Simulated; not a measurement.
# CaNi2 (Fd-3m): from the first guess to the electronic structure

Task: find the zero-pressure cell of CaNi2 (Fd-3m) and describe its electrons.

Method: DFT LDA, scalar-relativistic, plane waves, PAW.

**What was measured.**

“Nearly itinerant ferromagnetism in CaNi2 and CaNi3”, 2012, arxiv:1204.6355 reports, for a powder of CaNi2: lattice constant a 7.252 ± 0.006 Å.

How close the calculation comes is told below.

### Step 1. The system as given

It takes space group Fd-3m (No. 227, cubic). The conventional cell has a = 7.125 Å, b = 7.125 Å, c = 7.125 Å, α = 90.00°, β = 90.00°, γ = 90.00°. Ca (site symmetry -43m) is surrounded by 12 Ni at 2.95 Å and 4 Ca at 3.09 Å. Around Ni (site symmetry -3m) lie 6 Ni at 2.52 Å.

As a file:

```xyz
6
Lattice="0.0000 3.5627 3.5627 3.5627 0.0000 3.5627 3.5627 3.5627 0.0000" Properties=species:S:1:pos:R:3 pbc="T T T"
Ca    0.0000    0.0000    0.0000
Ca    1.7813    1.7813    1.7813
Ni    4.4533    4.4533    4.4533
Ni    4.4533    2.6720    2.6720
Ni    2.6720    4.4533    2.6720
Ni    2.6720    2.6720    4.4533
```

Starting moments: Ni 0.80 μB.

### Step 2. At the starting volume

input.yaml

```yaml
crystal:
  lattice:
    - [0.0, 3.5626648874, 3.5626648874]
    - [3.5626648874, 0.0, 3.5626648874]
    - [3.5626648874, 3.5626648874, 0.0]
  atoms:
    - { symbol: Ca, position: [0.0, 0.0, 0.0] }
    - { symbol: Ca, position: [0.25, 0.25, 0.25] }
    - { symbol: Ni, position: [0.625, 0.625, 0.625], spin: 0.8 }
    - { symbol: Ni, position: [0.125, 0.625, 0.625], spin: 0.8 }
    - { symbol: Ni, position: [0.625, 0.125, 0.625], spin: 0.8 }
    - { symbol: Ni, position: [0.625, 0.625, 0.125], spin: 0.8 }
basis:
  ecutwfc: 420
  ecutrho_ratio: 4
kpoints:
  mp_grid: { grid: [10, 10, 10] }
hamiltonian:
  xc: lda
scf:
  occupations: { method: gaussian, width: 0.05 }
output:
  forces: true
  stress: true
  eigenvalues: true
  populations: true
magnetization:
  spin_polarized: true
```

The run is started by

```console
$ dft run input.yaml --threads 4 --pin off --max-ram 10240MiB --backend cpu --events-out ev --progress --plain --runs-dir out
```

The log of the run (excerpt; [...] marks lines left out):

```text
Warning: RAYON_NUM_THREADS=4 ignored (pool sized by the plan → 4); use --threads N
[...]
Pseudopotentials: kind: paw
Pseudopotential: Ca, paw, valence charge 10, recommended cutoff 420 eV (normal), Ca.paw
Pseudopotential: Ni, paw, valence charge 18, recommended cutoff 420 eV (normal), Ni.paw
Functional definition: SPW92
[...]
Crystal: 6 atoms, lattice volume = 90.439 Å³
Basis set: ecut = 420 eV, 1807 PW (Γ)
Bands: 58, of which v1, the nominal top of the filled ones, is band 46 counted from 1 (45 counted from 0)
Symmetry: 48 space group operations
Space group: Fd-3m (ITA 227), of the structure as read, at distance tolerance 4.5e-5 Å
Magnetic group: BNS 227.128 (UNI 1630), of the structure as read, at distance tolerance 4.5e-5 Å
k-points: 47 of 1000
[...]
Starting moments: Σ|m| = 3.2 μB on 4 of 6 sites
[...]
SCF iter   1: F=—  HF=-26644.331437 eV  |F-HF|=—  |Δ(HF+E_count)|=         —  Δρ=1.33e-1 (↑1.33e-1 ↓8.54e-2)  dr2=3.35e1  dr2_m=5.91e-1  M=1.736 μB ∫|m|=2.137 μB  β_m=0.30  ethr=3.10e-3  ⟨swp⟩=8.7  Hψ=24443  notcnv=0  defer=9
[...]
spin=Collinear: Kerker preconditioning applied to the charge; magnetization (m = ρ↑ − ρ↓) channel mixes plain (no charge-response kernel on spin).
[...]
Starting moments: Σ|m| = 8 μB on 4 of 6 sites
[...]
spin=Collinear: Kerker preconditioning applied to the charge; magnetization (m = ρ↑ − ρ↓) channel mixes plain (no charge-response kernel on spin).
[...]
spin-set hold released at iteration 7 (site moments contracting): the magnetisation degrees of freedom join the quasi-Newton model from the next iteration; the mixer history was flushed
[...]
WARN: the starting moments were not kept: the SCF closed with an absolute magnetisation of 1.2e-4 μB, where they sum to 3.2 μB in size (4 sites). That is at most 0.1 of that sum. Measured as dr2_m measures the in/out step, that magnetisation stands 8.5e-9 eV from none, at or under the [...]
SCF converged after 17 iterations
Magnetization: 0.0001 μB (46.0000 up, 46.0000 down)
Absolute magnetization: 0.0001 μB (∫|ρ↑−ρ↓|, with the PAW one-centre terms)
Spin contamination: 0.0000 ħ² per cell (⟨S²⟩ above its minimum at these occupations)
Per-site moments (μB) at R_I (Å): [(-2.1318144629295215e-6, 1.2185273394194556), (-2.131814462801398e-6, 1.2185273394194553), (2.7012059112323734e-5, 1.0391636066524959), (2.7012059111950464e-5, 1.0391636066524959), (2.701205911211299e-5, 1.0391636066524959), (2.7012059112105898e-5, [...]
Free energy (F): -26640.005013 eV
[...]
E sigma→0 (E₀):  -26640.000749 eV
Entropy (-TS):   -0.008527 eV (-1.421 meV/atom)
Fermi energy:    13.229771 eV
[...]
--- Forces (eV/Å), atoms counted from 1 ---
  atom   1  Ca    -0.00000000    -0.00000000     0.00000000
  atom   2  Ca     0.00000000     0.00000000     0.00000000
  atom   3  Ni     0.00000000    -0.00000000     0.00000000
  atom   4  Ni     0.00000000     0.00000000     0.00000000
  atom   5  Ni     0.00000000    -0.00000000    -0.00000000
  atom   6  Ni     0.00000000    -0.00000000     0.00000000
[...]
--- Stress (GPa, compression-positive) ---
       -7.125605       0.000000       0.000000
       -0.000000      -7.125605       0.000000
        0.000000       0.000000      -7.125605
  P = ⅓ Tr σ = -7.1256 GPa (-71.256 kbar)
--- Band table (eV; the first three rows and the last of 94) ---
[...]
--- Löwdin populations: 6 sites ---
  site symbol       q [e]    m [muB]
     0     Ca      8.7323     0.0000
     1     Ca      8.7323     0.0000
     2     Ni     18.1755     0.0000
     3     Ni     18.1755     0.0000
     4     Ni     18.1755     0.0000
     5     Ni     18.1755     0.0000
  spilling = 0.019928 (of n_electrons = 92.000000)
```

Run time: 69 s. Hardware: 4 threads of Intel Xeon Platinum 8259CL at 2.50GHz (Skylake/Cascade Lake), shared host; peak memory 0.81 GiB.

Result: volume 15.073 Å³/atom, pressure -7.13 GPa, no gap, no moment left.

### Step 3. Next volume: 14.357 Å³/atom

input.yaml

```yaml
crystal:
  lattice:
    - [0.0, 3.5053335985, 3.5053335985]
    - [3.5053335985, 0.0, 3.5053335985]
    - [3.5053335985, 3.5053335985, 0.0]
  atoms:
    - { symbol: Ca, position: [0.0, 0.0, 0.0] }
    - { symbol: Ca, position: [0.25, 0.25, 0.25] }
    - { symbol: Ni, position: [0.625, 0.625, 0.625], spin: 0.05 }
    - { symbol: Ni, position: [0.125, 0.625, 0.625], spin: 0.05 }
    - { symbol: Ni, position: [0.625, 0.125, 0.625], spin: 0.05 }
    - { symbol: Ni, position: [0.625, 0.625, 0.125], spin: 0.05 }
basis:
  ecutwfc: 420
  ecutrho_ratio: 4
kpoints:
  mp_grid: { grid: [10, 10, 10] }
hamiltonian:
  xc: lda
scf:
  occupations: { method: gaussian, width: 0.05 }
output:
  forces: true
  stress: true
  eigenvalues: true
  populations: true
magnetization:
  spin_polarized: true
```

The run is started by

```console
$ dft run input.yaml --threads 4 --pin off --max-ram 10240MiB --backend cpu --events-out ev --progress --plain --runs-dir out
```

The log of the run (excerpt; [...] marks lines left out):

```text
Warning: RAYON_NUM_THREADS=4 ignored (pool sized by the plan → 4); use --threads N
[...]
[... 4 set-up lines as earlier in the session ...]
[...]
Crystal: 6 atoms, lattice volume = 86.143 Å³
Basis set: ecut = 420 eV, 1687 PW (Γ)
Bands: 56, of which v1, the nominal top of the filled ones, is band 46 counted from 1 (45 counted from 0)
[... 1 set-up line as earlier in the session ...]
Space group: Fd-3m (ITA 227), of the structure as read, at distance tolerance 4.4e-5 Å
Magnetic group: BNS 227.128 (UNI 1630), of the structure as read, at distance tolerance 4.4e-5 Å
k-points: 47 of 1000
[...]
Starting moments: Σ|m| = 0.2 μB on 4 of 6 sites
[...]
SCF iter   1: F=—  HF=-26645.073477 eV  |F-HF|=—  |Δ(HF+E_count)|=         —  Δρ=1.17e-1 (↑1.17e-1 ↓1.16e-1)  dr2=3.66e1  dr2_m=4.82e-4  M=0.153 μB ∫|m|=0.176 μB  β_m=0.30  ethr=3.10e-3  ⟨swp⟩=8.5  Hψ=23214  notcnv=0  defer=12
[...]
WARN: the starting moments were not kept: the SCF closed with an absolute magnetisation of 1.9e-5 μB, where they sum to 0.2 μB in size (4 sites). That is at most 0.1 of that sum. Measured as dr2_m measures the in/out step, that magnetisation stands 2.0e-10 eV from none, at or under the [...]
Free energy (F): -26640.135927 eV
[...]
E sigma→0 (E₀):  -26640.131965 eV
Entropy (-TS):   -0.007923 eV (-1.321 meV/atom)
Fermi energy:    14.067092 eV
[...]
--- Forces (eV/Å), atoms counted from 1 ---
  atom   1  Ca    -0.00000000     0.00000000     0.00000000
  atom   2  Ca     0.00000000    -0.00000000    -0.00000000
  atom   3  Ni     0.00000000    -0.00000000     0.00000000
  atom   4  Ni     0.00000000    -0.00000000     0.00000000
  atom   5  Ni     0.00000000    -0.00000000     0.00000000
  atom   6  Ni     0.00000000    -0.00000000    -0.00000000
[...]
--- Stress (GPa, compression-positive) ---
       -2.419670      -0.000000       0.000000
        0.000000      -2.419670       0.000000
        0.000000       0.000000      -2.419670
  P = ⅓ Tr σ = -2.4197 GPa (-24.197 kbar)
--- Band table (eV; the first three rows and the last of 94) ---
[...]
--- Löwdin populations: 6 sites ---
  site symbol       q [e]    m [muB]
     0     Ca      8.7113    -0.0000
     1     Ca      8.7113    -0.0000
     2     Ni     18.1807    -0.0000
     3     Ni     18.1807    -0.0000
     4     Ni     18.1807    -0.0000
     5     Ni     18.1807    -0.0000
  spilling = 0.020158 (of n_electrons = 92.000000)
```

It took 53 s on 4 threads of Intel Xeon Platinum 8259CL at 2.50GHz (Skylake/Cascade Lake), shared host; peak memory 0.78 GiB.

Result: volume 14.357 Å³/atom, pressure -2.42 GPa, a metal on this mesh, no moment left.

### Step 4. Stepping to 14.053 Å³/atom

input.yaml, as its differences from that of step 3:

```diff
@@ -2,5 +2,5 @@
   lattice:
-    - [0.0, 3.5053335985, 3.5053335985]
-    - [3.5053335985, 0.0, 3.5053335985]
-    - [3.5053335985, 3.5053335985, 0.0]
+    - [0.0, 3.4804078791, 3.4804078791]
+    - [3.4804078791, 0.0, 3.4804078791]
+    - [3.4804078791, 3.4804078791, 0.0]
   atoms:
```

The run is started by

```console
$ dft run input.yaml --threads 4 --pin off --max-ram 10240MiB --backend cpu --events-out ev --progress --plain --runs-dir out
```

The log of the run (excerpt; [...] marks lines left out):

```text
Warning: RAYON_NUM_THREADS=4 ignored (pool sized by the plan → 4); use --threads N
[...]
[... 4 set-up lines as earlier in the session ...]
[...]
Crystal: 6 atoms, lattice volume = 84.318 Å³
Basis set: ecut = 420 eV, 1639 PW (Γ)
Bands: 56, of which v1, the nominal top of the filled ones, is band 46 counted from 1 (45 counted from 0)
[... 2 set-up lines as earlier in the session ...]
Magnetic group: BNS 227.128 (UNI 1630), of the structure as read, at distance tolerance 4.4e-5 Å
k-points: 47 of 1000
[...]
Starting moments: Σ|m| = 0.2 μB on 4 of 6 sites
[...]
SCF iter   1: F=—  HF=-26645.416061 eV  |F-HF|=—  |Δ(HF+E_count)|=         —  Δρ=1.23e-1 (↑1.23e-1 ↓1.19e-1)  dr2=3.83e1  dr2_m=3.46e-3  M=0.098 μB ∫|m|=0.116 μB  β_m=0.30  ethr=3.10e-3  ⟨swp⟩=8.4  Hψ=23222  notcnv=0  defer=13
[...]
WARN: the starting moments were not kept: the SCF closed with an absolute magnetisation of 2.0e-6 μB, where they sum to 0.2 μB in size (4 sites). That is at most 0.1 of that sum. Measured as dr2_m measures the in/out step, that magnetisation stands 2.4e-12 eV from none, at or under the [...]
Free energy (F): -26640.149956 eV
[...]
E sigma→0 (E₀):  -26640.146103 eV
Entropy (-TS):   -0.007706 eV (-1.284 meV/atom)
Fermi energy:    14.448948 eV
[...]
--- Forces (eV/Å), atoms counted from 1 ---
  atom   1  Ca     0.00000000     0.00000000    -0.00000000
  atom   2  Ca     0.00000000    -0.00000000     0.00000000
  atom   3  Ni     0.00000000    -0.00000000     0.00000000
  atom   4  Ni     0.00000000    -0.00000000    -0.00000000
  atom   5  Ni     0.00000000    -0.00000000    -0.00000000
  atom   6  Ni     0.00000000     0.00000000    -0.00000000
[...]
--- Stress (GPa, compression-positive) ---
        0.005063      -0.000000      -0.000000
       -0.000000       0.005063       0.000000
        0.000000       0.000000       0.005063
  P = ⅓ Tr σ = 0.0051 GPa (0.051 kbar)
--- Band table (eV; the first three rows and the last of 94) ---
[...]
--- Löwdin populations: 6 sites ---
  site symbol       q [e]    m [muB]
     0     Ca      8.7015     0.0000
     1     Ca      8.7015     0.0000
     2     Ni     18.1831     0.0000
     3     Ni     18.1831     0.0000
     4     Ni     18.1831     0.0000
     5     Ni     18.1831     0.0000
  spilling = 0.020267 (of n_electrons = 92.000000)
```

Wall time 49 s (4 threads of Intel Xeon Platinum 8259CL at 2.50GHz (Skylake/Cascade Lake), shared host); peak memory 0.8 GiB.

Result: volume 14.053 Å³/atom, pressure 0.01 GPa, no gap, no moment left.

### Step 5. Pressure against volume so far

```tsv
step	level	mesh	relaxed	volume (Å³/atom)	pressure (GPa)
2	LDA	10×10×10	nothing	15.073	-7.13
3	LDA	10×10×10	nothing	14.357	-2.42
4	LDA	10×10×10	nothing	14.053	0.01
```

The cell before and after:

| cell as typed | before | after | change |
| --- | --- | --- | --- |
| a (Å) | 5.038 | 4.922 | -2.3 % |
| b (Å) | 5.038 | 4.922 | -2.3 % |
| c (Å) | 5.038 | 4.922 | -2.3 % |
| volume (Å³/atom) | 15.073 | 14.053 | -6.8 % |
| shortest distance (Å) | 2.519 | 2.461 | -2.3 % |
| space group | Fd-3m | Fd-3m | same |

[end of part 1 of 2]
